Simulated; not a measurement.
Here is a calculation.

File input.yaml:

```yaml
crystal:
  lattice:
    - [3.4532345463, 0.0, 0.0]
    - [-1.7266172731, 2.9905888423, 0.0]
    - [0.0, 0.0, 5.74769]
  atoms:
    - { symbol: Cr, position: [0.0, 0.0, 0.5], spin: 1.5 }
    - { symbol: Ti, position: [0.0, 0.0, 0.0], spin: 0.5 }
    - { symbol: P, position: [0.6666666667, 0.3333333333, 0.733854] }
    - { symbol: P, position: [0.3333333333, 0.6666666667, 0.266146] }
hamiltonian:
  xc: pbesol
  pseudopotentials: { kind: paw }
magnetization:
  spin_polarized: true
  initial_magnetization: 2.0
  spin_locking: { lock_magnetization: hard }
kpoints:
  mp_grid: { grid: [8, 8, 4] }
scf:
  occupations: { method: fermi_dirac, width: 0.05 }
  lower_state_search: "off"
output:
  forces: true
  stress: true
  eigenvalues: true
  write_density: true
  write_potential: true
  elf: true
  volumetric_format: npy
```

Potentials or basis: built-in PAW.

The run is started by

```sh
$ dft run input.yaml --threads 2 --pin off --max-ram 5632MiB --backend cpu --events-out ev --progress --plain --runs-dir out
```

Task: What does it give for the pressure?

Result: -6.0 GPa.

Task: Estimate the largest force.

Result: 0.119 eV/Å.

Forces on the atoms (eV/Å):
```
Cr   0.000  0.000  0.000
Ti   0.000  0.000  0.000
P    0.000  0.000 -0.119
P    0.000  0.000  0.119
```

Caveat: the total moment is fixed, so each spin has its own Fermi level; a cell with one magnetic atom can't hold antiferromagnetic order, which such compounds often take; the PAW data sets come from PBE, with cores solved anew for the run's functional, which leaves a small shift of forces and pressure; the thresholds are loose for stress.

Run time: the PBEsol single point behind this (4 atoms in its input) needed 4.3 s of wall time on 2 threads of Arm Neoverse V2, with a peak memory of 0.4 GiB. The host was shared with other jobs. The program was a development build.
